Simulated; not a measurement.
# CaSi2Ni2: structure and electronic properties, part 2 of 3

This session takes CaSi2Ni2 and sets out to relax cell and atoms and see whether it has a gap, which orbitals make up the states near it and how charge is shared.

DFT PBEsol, scalar-relativistic, plane waves, PAW. Earlier steps stand in the parts before.

**3. Full relaxation**

A COD entry behind a cell of this session may itself be a prediction, so a difference from it is no test against experiment.

input.yaml reads:

```yaml
crystal:
  lattice:
    - [-1.9935, 1.9935, 4.836]
    - [1.9935, -1.9935, 4.836]
    - [1.9935, 1.9935, -4.836]
  atoms:
    - { symbol: Ca, position: [0.0, 0.0, 0.0] }
    - { symbol: Si, position: [0.3711, 0.3711, 0.0] }
    - { symbol: Si, position: [0.6289, 0.6289, 0.0] }
    - { symbol: Ni, position: [0.25, 0.75, 0.5] }
    - { symbol: Ni, position: [0.75, 0.25, 0.5] }
basis:
  ecutwfc: 420
kpoints:
  mp_grid: { grid: [12, 12, 12] }
hamiltonian:
  xc: pbesol
scf:
  occupations: { method: gaussian, width: 0.1 }
output:
  forces: true
  stress: true
  eigenvalues: true
relax:
  adjacent_minimum: "off"
  f_tol: 0.005
  max_steps: 80
  cell: { stress_tol: 0.05 }
```

The run is started by

```
$ dft run input.yaml --threads 1 --pin off --max-ram 2560MiB --backend cpu --events-out ev --progress --plain --runs-dir out
```

The log of the run:

```text
Warning: RAYON_NUM_THREADS=1 ignored (pool sized by the plan → 1); use --threads N
Engine: dft, aarch64-unknown-linux-gnu
Pseudopotentials: kind: paw
Pseudopotential: Ca, paw, valence charge 10, recommended cutoff 420 eV (normal), Ca.paw
Pseudopotential: Si, paw, valence charge 4, recommended cutoff 420 eV (normal), Si.paw
Pseudopotential: Ni, paw, valence charge 18, recommended cutoff 420 eV (normal), Ni.paw
Functional definition: PBEsol
  exchange = pbesol_x
  correlation = pbesol_c
Crystal: 5 atoms, lattice volume = 76.874 Å³
Basis set: ecut = 420 eV, 1493 PW (Γ), exchange–correlation on 80×80×80 points (8 copies of the dense FFT grid, shifted against one another)
Bands: 33, of which v1, the nominal top of the filled ones, is band 27 counted from 1 (26 counted from 0)
Symmetry: 16 space group operations
Space group: I4/mmm (ITA 139), of the structure as read, at distance tolerance 4.3e-5 Å
k-points: 163 of 1728
Non-local potential: Ca, projectors of the file, l = 0: 3, l = 1: 2, l = 2: 2
Non-local potential: Si, projectors of the file, l = 0: 2, l = 1: 2, l = 2: 2
Non-local potential: Ni, projectors of the file, l = 0: 3, l = 1: 2, l = 2: 3, l = 3: 1
PAW form: soft (Blöchl's): semilocal exchange-correlation on the pseudo side does not see the compensation charge
PAW frozen core: Ca, regenerated for the run's functional, and the local potential with it (the file was generated under x = pbe(κ = 0.804, μ = 0.2195149727645171), c = pbe(β = 0.06672455060314922))
PAW frozen core: Si, regenerated for the run's functional, and the local potential with it (the file was generated under x = pbe(κ = 0.804, μ = 0.2195149727645171), c = pbe(β = 0.06672455060314922))
PAW frozen core: Ni, regenerated for the run's functional, and the local potential with it (the file was generated under x = pbe(κ = 0.804, μ = 0.2195149727645171), c = pbe(β = 0.06672455060314922))
PAW one-centre angular grid: Ca, 110 points (default); XC on 64 Gauss nodes
PAW one-centre angular grid: Si, 110 points (default); XC on 64 Gauss nodes
PAW one-centre angular grid: Ni, 590 points (default); XC on 64 Gauss nodes
Initial density: superposition of atomic densities (neutral atoms: chi_scale 0, normalization atom), corrected by the library's trained network
Initial wavefunctions: pseudopotential atomic-orbital guess
Functional: x = pbesol(κ = 0.804, μ = 0.12345679012345678), c = pbesol(β = 0.046)
SCF iter   1: F=—  HF=-14650.129171 eV  |F-HF|=—  |Δ(HF+E_count)|=         —  Δρ=1.17e-2  dr2=5.89e-2  ethr=1.77e-3  ⟨swp⟩=7.0  Hψ=24441  notcnv=0
preconditioner: auto → Kerker (q_TF=auto, 2.572 Å⁻¹)  [metal: Δε(μ)=0.013 eV  Ē_g=9.206 eV  σ=0.100 eV  W_gap=0.07  n_scr=22 (ndim 8)  ℏωp=25.4 eV  f_vac=0.000  D(μ)=2.51/eV (n_scr^D=14)]
SCF iter   2: F=—  HF=-14650.119452 eV  |F-HF|=—  |Δ(HF+E_count)|=   9.72e-3  Δρ=3.78e-3  dr2=7.98e-3  ethr=1.09e-4  ⟨swp⟩=2.4  Hψ=9929  notcnv=0  defer=79
SCF iter   3: F=—  HF=-14650.118421 eV  |F-HF|=—  |Δ(HF+E_count)|=   1.03e-3  Δρ=6.63e-4  dr2=5.18e-4  ethr=1.48e-5  ⟨swp⟩=2.4  Hψ=8123  notcnv=0  defer=79
SCF iter   4: F=—  HF=-14650.118281 eV  |F-HF|=—  |Δ(HF+E_count)|=   1.40e-4  Δρ=2.82e-4  dr2=1.22e-4  ethr=9.60e-7  ⟨swp⟩=2.1  Hψ=7939  notcnv=0  defer=79
SCF iter   5: F=—  HF=-14650.118259 eV  |F-HF|=—  |Δ(HF+E_count)|=   2.22e-5  Δρ=2.40e-4  dr2=2.82e-5  ethr=2.26e-7  ⟨swp⟩=2.0  Hψ=7642  notcnv=0  defer=79
SCF iter   6: F=—  HF=-14650.118259 eV  |F-HF|=—  |Δ(HF+E_count)|=   2.98e-7  Δρ=2.49e-5  dr2=4.49e-7  ethr=5.23e-8  ⟨swp⟩=2.3  Hψ=6811  notcnv=0  defer=79
SCF iter   7: F=—  HF=-14650.118259 eV  |F-HF|=—  |Δ(HF+E_count)|=   1.44e-7  Δρ=1.76e-5  dr2=2.76e-7  ethr=1.85e-10  ⟨swp⟩=8.1  Hψ=25275  notcnv=0
SCF iter   8: F=-14650.118259 eV  HF=-14650.118259 eV  |F-HF|=4.22e-8  |Δ(HF+E_count)|=   2.90e-8  Δρ=6.78e-6  dr2=3.83e-8  ethr=1.85e-10  ⟨swp⟩=3.0  Hψ=18175  notcnv=0
SCF 1 converged in 8 iterations: F = -14650.118259 eV  dr2 = 3.83e-8
relax step   1: F+E_penalty+E_count = -14650.11825863 eV  Δ(F+E_penalty+E_count) = +0.000e0 eV  max|allowed force component| = 3.083e-1 eV/Å  Δτ_max = 0.0000 Å  P = -4.039 GPa  Ω = 76.874 Å³  (8 SCF iters, dr2 threshold 1.00e-7 eV, accepted)
Crystal: 5 atoms, lattice volume = 75.057 Å³
Initial density: handed on by an earlier stage of this run
Initial wavefunctions: those handed on with the density
iter 1 solved again at ethr=4.66e-5 eV; its pass at ethr=3.10e-3 eV (dr2=2.52e-2 eV) is discarded
SCF iter   1: F=—  HF=-14650.151555 eV  |F-HF|=—  |Δ(HF+E_count)|=         —  Δρ=6.46e-3  dr2=2.55e-2  ethr=4.66e-5  ⟨swp⟩=1.0  Hψ=27315  notcnv=0
preconditioner: auto → Kerker (q_TF=auto, 2.583 Å⁻¹)  [metal: Δε(μ)=0.011 eV  Ē_g=9.309 eV  σ=0.100 eV  W_gap=0.06  n_scr=22 (ndim 8)  ℏωp=25.7 eV  f_vac=0.000  D(μ)=2.43/eV (n_scr^D=14)]
SCF iter   2: F=—  HF=-14650.149337 eV  |F-HF|=—  |Δ(HF+E_count)|=   2.22e-3  Δρ=1.61e-3  dr2=2.37e-3  ethr=4.66e-5  ⟨swp⟩=1.0  Hψ=5380  notcnv=0
SCF iter   3: F=—  HF=-14650.149014 eV  |F-HF|=—  |Δ(HF+E_count)|=   3.23e-4  Δρ=4.68e-4  dr2=2.70e-4  ethr=4.38e-6  ⟨swp⟩=1.0  Hψ=5382  notcnv=0
SCF iter   4: F=—  HF=-14650.148990 eV  |F-HF|=—  |Δ(HF+E_count)|=   2.46e-5  Δρ=1.65e-4  dr2=1.74e-5  ethr=5.01e-7  ⟨swp⟩=2.3  Hψ=6845  notcnv=0
SCF iter   5: F=—  HF=-14650.148988 eV  |F-HF|=—  |Δ(HF+E_count)|=   1.55e-6  Δρ=4.10e-5  dr2=1.70e-6  ethr=3.23e-8  ⟨swp⟩=2.3  Hψ=8031  notcnv=0
SCF iter   6: F=-14650.148988 eV  HF=-14650.148988 eV  |F-HF|=4.15e-8  |Δ(HF+E_count)|=   1.64e-7  Δρ=6.99e-6  dr2=5.46e-8  ethr=9.26e-10  ⟨swp⟩=6.1  Hψ=23744  notcnv=0
SCF 2 converged in 6 iterations: F = -14650.148988 eV  dr2 = 5.46e-8
relax step   2: F+E_penalty+E_count = -14650.14898778 eV  Δ(F+E_penalty+E_count) = -3.073e-2 eV  max|allowed force component| = 2.128e-1 eV/Å  Δτ_max = 0.0018 Å  P = -1.321 GPa  Ω = 75.057 Å³  energy of the carried Pulay correction = +3.362e-4 eV  (6 SCF iters, dr2 threshold 5.00e-7 eV, accepted)
Crystal: 5 atoms, lattice volume = 74.296 Å³
iter 1 solved again at ethr=6.13e-6 eV; its pass at ethr=3.10e-3 eV (dr2=3.31e-3 eV) is discarded
SCF iter   1: F=—  HF=-14650.154488 eV  |F-HF|=—  |Δ(HF+E_count)|=         —  Δρ=2.58e-3  dr2=3.46e-3  ethr=6.13e-6  ⟨swp⟩=2.1  Hψ=26276  notcnv=0
preconditioner: auto → Kerker (q_TF=auto, 2.587 Å⁻¹)  [metal: Δε(μ)=0.008 eV  Ē_g=9.373 eV  σ=0.100 eV  W_gap=0.05  n_scr=22 (ndim 8)  ℏωp=25.8 eV  f_vac=0.000  D(μ)=2.34/eV (n_scr^D=14)]
SCF iter   2: F=—  HF=-14650.154118 eV  |F-HF|=—  |Δ(HF+E_count)|=   3.70e-4  Δρ=5.84e-4  dr2=2.23e-4  ethr=6.13e-6  ⟨swp⟩=1.2  Hψ=5456  notcnv=0
SCF iter   3: F=—  HF=-14650.154061 eV  |F-HF|=—  |Δ(HF+E_count)|=   5.63e-5  Δρ=2.16e-4  dr2=3.35e-5  ethr=4.14e-7  ⟨swp⟩=1.2  Hψ=5731  notcnv=0
SCF iter   4: F=—  HF=-14650.154056 eV  |F-HF|=—  |Δ(HF+E_count)|=   4.96e-6  Δρ=1.02e-4  dr2=6.92e-6  ethr=6.21e-8  ⟨swp⟩=2.0  Hψ=7547  notcnv=0
iter 5 did not close the SCF: its close was put off for the readings that it lacked (scf_convergence_deferred on its scf_iter line)
SCF iter   5: F=-14650.154056 eV  HF=-14650.154056 eV  |F-HF|=1.24e-7  |Δ(HF+E_count)|=   5.78e-7  Δρ=1.49e-5  dr2=2.30e-7  ethr=1.28e-8  ⟨swp⟩=1.4  Hψ=5452  notcnv=0
SCF iter   6: F=-14650.154056 eV  HF=-14650.154056 eV  |F-HF|=1.76e-8  |Δ(HF+E_count)|=   4.92e-8  Δρ=4.96e-6  dr2=1.60e-8  ethr=4.26e-10  ⟨swp⟩=3.0  Hψ=19149  notcnv=0
SCF 3 converged in 6 iterations: F = -14650.154056 eV  dr2 = 1.60e-8
relax step   3: F+E_penalty+E_count = -14650.15405562 eV  Δ(F+E_penalty+E_count) = -5.068e-3 eV  max|allowed force component| = 6.684e-2 eV/Å  Δτ_max = 0.0061 Å  P = +0.079 GPa  Ω = 74.296 Å³  energy of the carried Pulay correction = +4.794e-4 eV  (6 SCF iters, dr2 threshold 5.00e-7 eV, accepted)
Crystal: 5 atoms, lattice volume = 74.363 Å³
iter 1 solved again at ethr=3.97e-7 eV; its pass at ethr=3.10e-3 eV (dr2=2.15e-4 eV) is discarded
SCF iter   1: F=—  HF=-14650.154428 eV  |F-HF|=—  |Δ(HF+E_count)|=         —  Δρ=4.19e-4  dr2=2.09e-4  ethr=3.97e-7  ⟨swp⟩=2.5  Hψ=25138  notcnv=0
preconditioner: auto → Kerker (q_TF=auto, 2.587 Å⁻¹)  [metal: Δε(μ)=0.012 eV  Ē_g=9.379 eV  σ=0.100 eV  W_gap=0.07  n_scr=22 (ndim 8)  ℏωp=25.8 eV  f_vac=0.000  D(μ)=2.33/eV (n_scr^D=14)]
SCF iter   2: F=—  HF=-14650.154409 eV  |F-HF|=—  |Δ(HF+E_count)|=   1.83e-5  Δρ=1.72e-4  dr2=5.79e-5  ethr=3.86e-7  ⟨swp⟩=1.0  Hψ=5379  notcnv=0
SCF iter   3: F=—  HF=-14650.154398 eV  |F-HF|=—  |Δ(HF+E_count)|=   1.13e-5  Δρ=1.09e-4  dr2=1.12e-5  ethr=1.07e-7  ⟨swp⟩=2.1  Hψ=7396  notcnv=0
iter 4 did not close the SCF: its close was put off for the readings that it lacked (scf_convergence_deferred on its scf_iter line)
SCF iter   4: F=-14650.154396 eV  HF=-14650.154397 eV  |F-HF|=1.29e-7  |Δ(HF+E_count)|=   1.52e-6  Δρ=1.99e-5  dr2=2.47e-7  ethr=2.08e-8  ⟨swp⟩=2.1  Hψ=6607  notcnv=0
iter 5 did not close the SCF: its close was put off for the readings that it lacked (scf_convergence_deferred on its scf_iter line)
SCF iter   5: F=-14650.154397 eV  HF=-14650.154397 eV  |F-HF|=2.48e-9  |Δ(HF+E_count)|=   7.11e-8  Δρ=3.85e-6  dr2=1.02e-8  ethr=4.58e-10  ⟨swp⟩=2.0  Hψ=8361  notcnv=0
SCF iter   6: F=-14650.154397 eV  HF=-14650.154397 eV  |F-HF|=2.01e-9  |Δ(HF+E_count)|=  4.18e-10  Δρ=1.68e-6  dr2=3.49e-9  ethr=1.89e-11  ⟨swp⟩=1.8  Hψ=16476  notcnv=0
SCF 4 converged in 6 iterations: F = -14650.154397 eV  dr2 = 3.49e-9
relax step   4: F+E_penalty+E_count = -14650.15439650 eV  Δ(F+E_penalty+E_count) = -3.409e-4 eV  max|allowed force component| = 1.702e-2 eV/Å  Δτ_max = 0.0037 Å  P = +0.050 GPa  Ω = 74.363 Å³  energy of the carried Pulay correction = +4.667e-4 eV  (6 SCF iters, dr2 threshold 2.79e-7 eV, accepted)
Crystal: 5 atoms, lattice volume = 74.411 Å³
iter 1 solved again at ethr=1.14e-7 eV; its pass at ethr=3.10e-3 eV (dr2=6.17e-5 eV) is discarded
SCF iter   1: F=—  HF=-14650.154429 eV  |F-HF|=—  |Δ(HF+E_count)|=         —  Δρ=2.50e-4  dr2=5.96e-5  ethr=1.14e-7  ⟨swp⟩=2.1  Hψ=21851  notcnv=0
preconditioner: auto → Kerker (q_TF=auto, 2.586 Å⁻¹)  [metal: Δε(μ)=0.013 eV  Ē_g=9.377 eV  σ=0.100 eV  W_gap=0.07  n_scr=22 (ndim 8)  ℏωp=25.8 eV  f_vac=0.000  D(μ)=2.33/eV (n_scr^D=14)]
SCF iter   2: F=—  HF=-14650.154429 eV  |F-HF|=—  |Δ(HF+E_count)|=   2.17e-7  Δρ=8.87e-5  dr2=1.35e-5  ethr=1.10e-7  ⟨swp⟩=1.0  Hψ=5379  notcnv=0
SCF iter   3: F=—  HF=-14650.154420 eV  |F-HF|=—  |Δ(HF+E_count)|=   8.69e-6  Δρ=3.34e-5  dr2=1.91e-6  ethr=2.50e-8  ⟨swp⟩=1.2  Hψ=5465  notcnv=0
SCF iter   4: F=—  HF=-14650.154420 eV  |F-HF|=—  |Δ(HF+E_count)|=   2.47e-7  Δρ=1.22e-5  dr2=8.26e-8  ethr=3.54e-9  ⟨swp⟩=2.0  Hψ=6995  notcnv=0
iter 5 did not close the SCF: its close was put off for the readings that it lacked (scf_convergence_deferred on its scf_iter line)
SCF iter   5: F=-14650.154420 eV  HF=-14650.154420 eV  |F-HF|=3.97e-9  |Δ(HF+E_count)|=   1.49e-8  Δρ=2.31e-6  dr2=6.59e-9  ethr=1.53e-10  ⟨swp⟩=2.3  Hψ=7547  notcnv=0
SCF iter   6: F=-14650.154420 eV  HF=-14650.154420 eV  |F-HF|=2.98e-10  |Δ(HF+E_count)|=  8.08e-10  Δρ=6.39e-7  dr2=5.42e-10  ethr=1.22e-11  ⟨swp⟩=2.4  Hψ=17192  notcnv=0
SCF 5 converged in 6 iterations: F = -14650.154420 eV  dr2 = 5.42e-10
relax step   5: F+E_penalty+E_count = -14650.15442004 eV  Δ(F+E_penalty+E_count) = -2.354e-5 eV  max|allowed force component| = 1.804e-4 eV/Å  Δτ_max = 0.0014 Å  P = +0.001 GPa  Ω = 74.411 Å³  energy of the carried Pulay correction = +4.576e-4 eV  (6 SCF iters, dr2 threshold 1.81e-8 eV, accepted)
Initial wavefunctions: pseudopotential atomic-orbital guess (no wavefunctions were taken with the density)
iter 1 solved again at ethr=4.77e-6 eV; its pass at ethr=3.10e-3 eV (dr2=2.58e-3 eV) is discarded
SCF iter   1: F=—  HF=-14650.153984 eV  |F-HF|=—  |Δ(HF+E_count)|=         —  Δρ=3.19e-5  dr2=8.66e-8  ethr=4.77e-6  ⟨swp⟩=2.0  Hψ=35061  notcnv=0
eigensolver tolerance schedule: the retry pair's looser diagonalisation over-reported the residual by 29743.56 of it (diagonalisation noise at an unbounded share of the residual, at the tolerance the schedule requests for it); recorded, not acted on — ethr = c·dr2/N_el stays at c = 1.0e-1
SCF iter   2: F=—  HF=-14650.153982 eV  |F-HF|=—  |Δ(HF+E_count)|=   2.01e-6  Δρ=1.68e-5  dr2=7.89e-8  ethr=1.60e-10  ⟨swp⟩=3.1  Hψ=13012  notcnv=0
SCF iter   3: F=—  HF=-14650.153982 eV  |F-HF|=—  |Δ(HF+E_count)|=   2.31e-8  Δρ=6.42e-6  dr2=1.07e-8  ethr=1.46e-10  ⟨swp⟩=1.0  Hψ=5379  notcnv=0
SCF iter   4: F=—  HF=-14650.153982 eV  |F-HF|=—  |Δ(HF+E_count)|=   5.86e-9  Δρ=1.07e-6  dr2=2.56e-10  ethr=1.98e-11  ⟨swp⟩=2.0  Hψ=7138  notcnv=0
iter 5 did not close the SCF: its close was put off for the readings that it lacked (scf_convergence_deferred on its scf_iter line)
SCF iter   5: F=-14650.153982 eV  HF=-14650.153982 eV  |F-HF|=7.28e-12  |Δ(HF+E_count)|=  1.40e-10  Δρ=1.66e-7  dr2=9.33e-12  ethr=1.00e-12  ⟨swp⟩=1.1  Hψ=5390  notcnv=0
SCF iter   6: F=-14650.153982 eV  HF=-14650.153982 eV  |F-HF|=1.82e-12  |Δ(HF+E_count)|=    0.00e0  Δρ=2.66e-8  dr2=6.82e-13  ethr=1.00e-12  ⟨swp⟩=3.0  Hψ=19451  notcnv=0
SCF 6 converged in 6 iterations: F = -14650.153982 eV  dr2 = 6.82e-13
relax step   6: F+E_penalty+E_count = -14650.15398195 eV  Δ(F+E_penalty+E_count) = +4.381e-4 eV  max|allowed force component| = 2.697e-6 eV/Å  Δτ_max = 0.0000 Å  P = -0.000 GPa  Ω = 74.411 Å³  stress off target by 6.20e-4 GPa  SCF on the basis re-selected at this cell (its energy is not comparable with the rows above)  (6 SCF iters)
basis re-selected at this cell: Δ(F+E_penalty+E_count) = +4.381e-4 eV, ΔP = -0.001 GPa vs the last step (what re-selecting the basis moved, of the pressure what is left beyond the Pulay correction that the steps carried, after the strain that the cell walked since its last selection, with what the two solves' SCF thresholds leave and, on support functions, any second-order correction that the steps lacked; it is no measure of the basis error at this ecutwfc). This SCF's stress stands 6.20e-4 GPa from its target on what of the cell is left free (relax.cell.stress_tol is 5.00e-2 GPa) and its largest allowed force component is 2.70e-6 eV/Å (relax.f_tol is 5.00e-3 eV/Å): within both
SCF converged after 6 iterations
Free energy (F): -14650.153982 eV
Harris-Foulkes:  -14650.153982 eV  (|F-HF|=1.82e-12)
Internal energy: -14650.142327 eV  (E = F + TS)
E sigma→0 (E₀):  -14650.148154 eV
Entropy (-TS):   -0.011655 eV (-2.331 meV/atom)
Fermi energy:    11.962826 eV
--- Per-component energies (eV) ---
  E_band       = -833.869278
  E_kinetic    = 934.733575
  E_local      = -10487.723651  (includes V_loc(G=0)·N_el)
  E_nonlocal   = 1388.807783
  E_hartree    = 4469.448293
  E_xc         = -418.727341
  E_vxc        = -488.686121  (∫ρ·V_xc dr)
  E_paw        = -5026.015392  (= ΣΔE_a)
  E_vpaw       = -1119.898272  (= ΣTr[D̂ρ^β])
  E_aug_tail   = 0.000872  (compensation charges beyond the density's cutoff)
  E_ewald      = -5511.242959
  E_core_change = 0.576493  (= ΣΔE_core)
  E_smearing   = -0.011655  (= −TS)
  E_closure    = 0.000000  (closes the sum)
  Σ components = -14650.153982   (vs F -14650.153982, Δ=0.00e0)
--- Forces (eV/Å), atoms counted from 1 ---
  atom   1  Ca    -0.00000000     0.00000000     0.00000000
  atom   2  Si     0.00000000     0.00000000     0.00000270
  atom   3  Si     0.00000000     0.00000000    -0.00000270
  atom   4  Ni     0.00000000     0.00000000     0.00000000
  atom   5  Ni     0.00000000     0.00000000     0.00000000
  max |Σ_I F_I| component: 5.72e-17 eV/Å
--- Stress (GPa, compression-positive) ---
        0.000085       0.000000      -0.000000
        0.000000       0.000085       0.000000
       -0.000000       0.000000      -0.000620
  P = ⅓ Tr σ = -0.0002 GPa (-0.002 kbar)
--- Band table (eV; the first three rows and the last of 163) ---
  k-point 0: bands = ["-91.1214", "-91.1167", "-51.7071", "-51.7071", "-51.6758", "-51.6758", "-51.6281", "-51.6221", "-27.7946", "-8.9550", "-8.9550", "-8.9537", "1.0893", "5.3589", "6.5972", "8.5599", "8.5599", "8.7965", "9.2432", "9.6927", "9.6927", "10.1741", "10.4417", "10.5298", "11.0445", "11.0833", "11.0833", "12.7682", "14.0744", "14.0744", "15.7024", "16.2656", "16.6142"]
  k-point 1: bands = ["-91.1213", "-91.1169", "-51.7073", "-51.7048", "-51.6781", "-51.6756", "-51.6279", "-51.6222", "-27.7938", "-8.9633", "-8.9609", "-8.9520", "1.2146", "5.3387", "6.6914", "8.4121", "8.5880", "8.8699", "9.1844", "9.4820", "9.8457", "10.1407", "10.3869", "10.5104", "10.5681", "10.9981", "11.4078", "12.3966", "13.5331", "14.6337", "16.2708", "16.4924", "16.5223"]
  k-point 2: bands = ["-91.1208", "-91.1173", "-51.7079", "-51.6986", "-51.6845", "-51.6751", "-51.6273", "-51.6228", "-27.7917", "-8.9843", "-8.9770", "-8.9477", "1.5713", "5.2930", "6.9054", "8.1387", "8.6672", "8.8106", "8.9901", "9.1305", "10.0830", "10.1428", "10.2505", "10.2981", "10.4184", "10.7665", "11.5288", "11.8570", "12.8101", "15.6765", "16.4463", "16.7644", "17.4736"]
  k-point 162: bands = ["-91.1214", "-91.1167", "-51.7071", "-51.7071", "-51.6758", "-51.6758", "-51.6281", "-51.6220", "-27.7942", "-8.9717", "-8.9551", "-8.9551", "2.3482", "2.7844", "7.4094", "8.6481", "8.6481", "8.8213", "9.2504", "9.4280", "9.4280", "9.7140", "10.4500", "11.0444", "11.1035", "11.1035", "12.9472", "13.1645", "15.6697", "15.6730", "15.6730", "16.0032", "16.1484"]
--- Relaxed structure (5 steps of the walk, 5 accepted, 1 SCFs on fresh bases) ---
  F+E_penalty+E_count = -14650.15398195 eV   max|allowed force component| = 2.697e-6 eV/Å   (the final SCF, on the basis selected at the relaxed cell)
  cell:  # Å, volume = 74.4113 Å³
    - [-1.9686951215333706, 1.9686951215333706, 4.799788245234408]
    - [1.9686951215333706, -1.9686951215333706, 4.799788245234408]
    - [1.9686951215333706, 1.9686951215333706, -4.799788245234408]
  atoms:
    - { symbol: Ca, position: [-7.174207923808137e-20, -7.174207923808132e-20, -2.8681236631048933e-36] }
    - { symbol: Si, position: [0.3701270158475392, 0.3701270158475392, -6.420737145535342e-37] }
    - { symbol: Si, position: [0.6298729841524606, 0.6298729841524606, -6.401685178019959e-35] }
    - { symbol: Ni, position: [0.24999999999999997, 0.7499999999999999, 0.49999999999999994] }
    - { symbol: Ni, position: [0.7499999999999999, 0.24999999999999997, 0.49999999999999994] }
```

Wall time 3.1 min (1 thread of Arm Neoverse V1, shared host); peak memory 0.61 GiB.

Step by step:

```csv
step,E - E(step 1) (eV/cell),largest force component (eV/Å),pressure (GPa),volume (Å³)
1,0.0000,0.3083,-4.04,76.87
2,-0.0307,0.2128,-1.32,75.06
3,-0.0358,0.0668,0.08,74.30
4,-0.0361,0.0170,0.05,74.36
5,-0.0362,0.0002,0.00,74.41
6,-0.0357,0.0000,0.00,74.41
```

Step 1 is the start. Step 6 repeats the geometry before it on a plane-wave basis chosen anew for that cell, so its energy need not be comparable with the rows above.

Lengths and angles in the start's conventional setting:

|  | before | after | change |
| --- | --- | --- | --- |
| a (Å) | 3.987 | 3.937 | -1.2 % |
| b (Å) | 3.987 | 3.937 | -1.2 % |
| c (Å) | 9.672 | 9.600 | -0.7 % |
| volume (Å³/atom) | 15.37 | 14.88 | -3.2 % |
| shortest distance (Å) | 2.312 | 2.282 | -1.3 % |
| space group (0.01 Å) | I4/mmm | I4/mmm | same |

Forces and stress were held to the start's 16 operations: a distortion of lower symmetry was not tested.

[end of part 2 of 3]
